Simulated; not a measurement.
# Molecular dynamics of NaCaGaSi2O7

The input (input.yaml):

```yaml
accuracy: low
crystal:
  lattice:
    - [5.11259, 0.0, 0.0]
    - [0.0, 7.795266, 0.0]
    - [-0.215501, 0.0, 7.814743]
  atoms:
    - { symbol: Na, position: [0.46449429, 0.68469368, 0.85349644] }
    - { symbol: Na, position: [0.46451555, 0.11753543, 0.02445289] }
    - { symbol: Ca, position: [0.51632421, 0.33542107, 0.56952008] }
    - { symbol: Ca, position: [0.48815436, 0.82668242, 0.38048658] }
    - { symbol: Ga, position: [1.02019976, 0.49623917, 0.26905952] }
    - { symbol: Ga, position: [-0.01343572, 0.00779034, 0.73218147] }
    - { symbol: Si, position: [0.957112, 0.86621341, 0.09682449] }
    - { symbol: Si, position: [-0.01048973, 0.35069034, 0.89220302] }
    - { symbol: Si, position: [0.95959509, 0.12962772, 0.3834468] }
    - { symbol: Si, position: [0.06208841, 0.64724442, 0.62693397] }
    - { symbol: O, position: [0.27066856, 0.8366611, 0.0679367] }
    - { symbol: O, position: [0.67071838, 0.34382856, 0.87862953] }
    - { symbol: O, position: [0.2730493, 0.09969347, 0.40228921] }
    - { symbol: O, position: [0.75583922, 0.66549174, 0.57431173] }
    - { symbol: O, position: [0.22108452, 0.53839346, 0.46933149] }
    - { symbol: O, position: [0.784492, 0.06420208, 0.5517816] }
    - { symbol: O, position: [0.10301019, 0.34606198, 0.08382363] }
    - { symbol: O, position: [0.82255921, 0.88006271, 0.89872643] }
    - { symbol: O, position: [0.83529962, 0.68842607, 0.19890314] }
    - { symbol: O, position: [0.14827705, 0.19573513, 0.79624611] }
    - { symbol: O, position: [0.83800589, 0.33007577, 0.38132377] }
    - { symbol: O, position: [0.23031462, 0.81489888, 0.65755494] }
    - { symbol: O, position: [0.11887329, 0.52352196, 0.79215746] }
    - { symbol: O, position: [0.8181634, 0.01342702, 0.2285877] }
basis:
  ecutwfc: 420.0
kpoints:
  mp_grid: { grid: [2, 1, 1] }
hamiltonian:
  xc: pbe
scf:
  occupations: { method: fermi_dirac, width: 0.05 }
  lower_state_search: "off"
md:
  timestep: 1.5
  n_steps: 400
  ensemble: nvt_langevin
  temperature: 910.0
  initial_velocities: maxwell_boltzmann
  seed: 110046
  friction: 0.05
```

Command:

```bash
$ dft run input.yaml --threads 1 --pin off --max-ram 3072MiB --backend cpu --events-out ev --progress --plain --runs-dir out
```

It goes on from the last frame of an earlier run, with new velocities.

Output, in part (step lines):

```
md step     0: t =     0.00 fs  T =   872.1 K  F+E_penalty+E_count = -24684.87872952 eV  E_kin = 2.705412 eV  (9 SCF iters)
md step     1: t =     1.50 fs  T =   766.8 K  F+E_penalty+E_count = -24684.77951726 eV  E_kin = 2.378941 eV  (9 SCF iters)
md step     2: t =     3.00 fs  T =   775.6 K  F+E_penalty+E_count = -24684.66147294 eV  E_kin = 2.405973 eV  (9 SCF iters)
md step     3: t =     4.50 fs  T =   735.7 K  F+E_penalty+E_count = -24684.57440718 eV  E_kin = 2.282419 eV  (9 SCF iters)
md step     4: t =     6.00 fs  T =   661.4 K  F+E_penalty+E_count = -24684.49863383 eV  E_kin = 2.051877 eV  (9 SCF iters)
md step     5: t =     7.50 fs  T =   783.7 K  F+E_penalty+E_count = -24684.43546105 eV  E_kin = 2.431364 eV  (7 SCF iters)
md step     6: t =     9.00 fs  T =   903.5 K  F+E_penalty+E_count = -24684.39564141 eV  E_kin = 2.802919 eV  (7 SCF iters)
md step     7: t =    10.50 fs  T =   937.3 K  F+E_penalty+E_count = -24684.38279921 eV  E_kin = 2.907622 eV  (7 SCF iters)
[... lines left out ...]
md step   400: t =   600.00 fs  T =   855.4 K  F+E_penalty+E_count = -24684.64399062 eV  E_kin = 2.653764 eV  (9 SCF iters)
```

The steps, from the saved trajectory:

| time (fs) | T (K) | potential energy less start (eV) |
| --- | --- | --- |
| 0.0 | 872 | 0.000 |
| 19.5 | 913 | 0.456 |
| 39.0 | 803 | 0.416 |
| 58.5 | 995 | 0.146 |
| 78.0 | 863 | 0.814 |
| 97.5 | 904 | 0.823 |
| 117.0 | 731 | 0.373 |
| 136.5 | 671 | 0.654 |
| 156.0 | 854 | 0.437 |
| 175.5 | 901 | 0.124 |
| 195.0 | 940 | -0.370 |
| 214.5 | 675 | -0.487 |
| 234.0 | 629 | -0.107 |
| 253.5 | 671 | 0.415 |
| 273.0 | 913 | 0.731 |
| 292.5 | 785 | 0.511 |
| 312.0 | 771 | 0.630 |
| 331.5 | 1092 | 0.143 |
| 351.0 | 866 | 0.356 |
| 370.5 | 684 | -0.177 |
| 390.0 | 791 | -0.510 |
| 409.5 | 999 | 0.053 |
| 429.0 | 775 | 0.602 |
| 448.5 | 863 | -0.114 |
| 468.0 | 735 | 0.490 |
| 487.5 | 895 | 0.513 |
| 507.0 | 815 | 0.589 |
| 526.5 | 1028 | 0.027 |
| 546.0 | 1013 | -0.113 |
| 565.5 | 878 | 0.559 |
| 585.0 | 868 | 0.723 |

The run went to its last step. A run of 0.6 ps of so small a system gives no equilibrium averages. Limits of this set-up: coarse k mesh, low accuracy level.

Mean squared displacements from the first frame to the last, about the centre of mass: Na 0.34 Å², Ca 0.05 Å², Ga 0.03 Å², Si 0.03 Å², O 0.16 Å².

Last frame:

```xyz
24
Lattice="5.1126 0.0000 0.0000 0.0000 7.7953 0.0000 -0.2155 0.0000 7.8147" Properties=species:S:1:pos:R:3
Na 2.340 4.859 7.265
Na 2.453 0.572 0.161
Ca 2.531 2.694 4.506
Ca 2.790 6.340 3.072
Ga 5.235 3.767 1.947
Ga 0.095 0.055 5.799
Si 5.169 6.742 0.866
Si 0.147 2.820 6.930
Si 5.037 1.042 2.997
Si 0.240 4.891 4.739
O 1.647 6.574 1.088
O 3.697 2.653 6.793
O 1.469 1.140 3.213
O 3.736 4.819 4.597
O 1.079 4.425 3.319
O 4.012 0.494 4.377
O 1.073 3.139 0.495
O 4.317 7.238 7.221
O 4.409 5.465 1.458
O 1.159 1.424 6.216
O 4.086 2.575 2.664
O 0.871 6.321 5.079
O 0.796 3.907 5.789
O 4.572 0.163 1.722
```

Run time: 11 min on 1 thread of AMD EPYC 9R45 96-Core Processor (Zen 5) (shared host), peak memory 0.66 GiB.
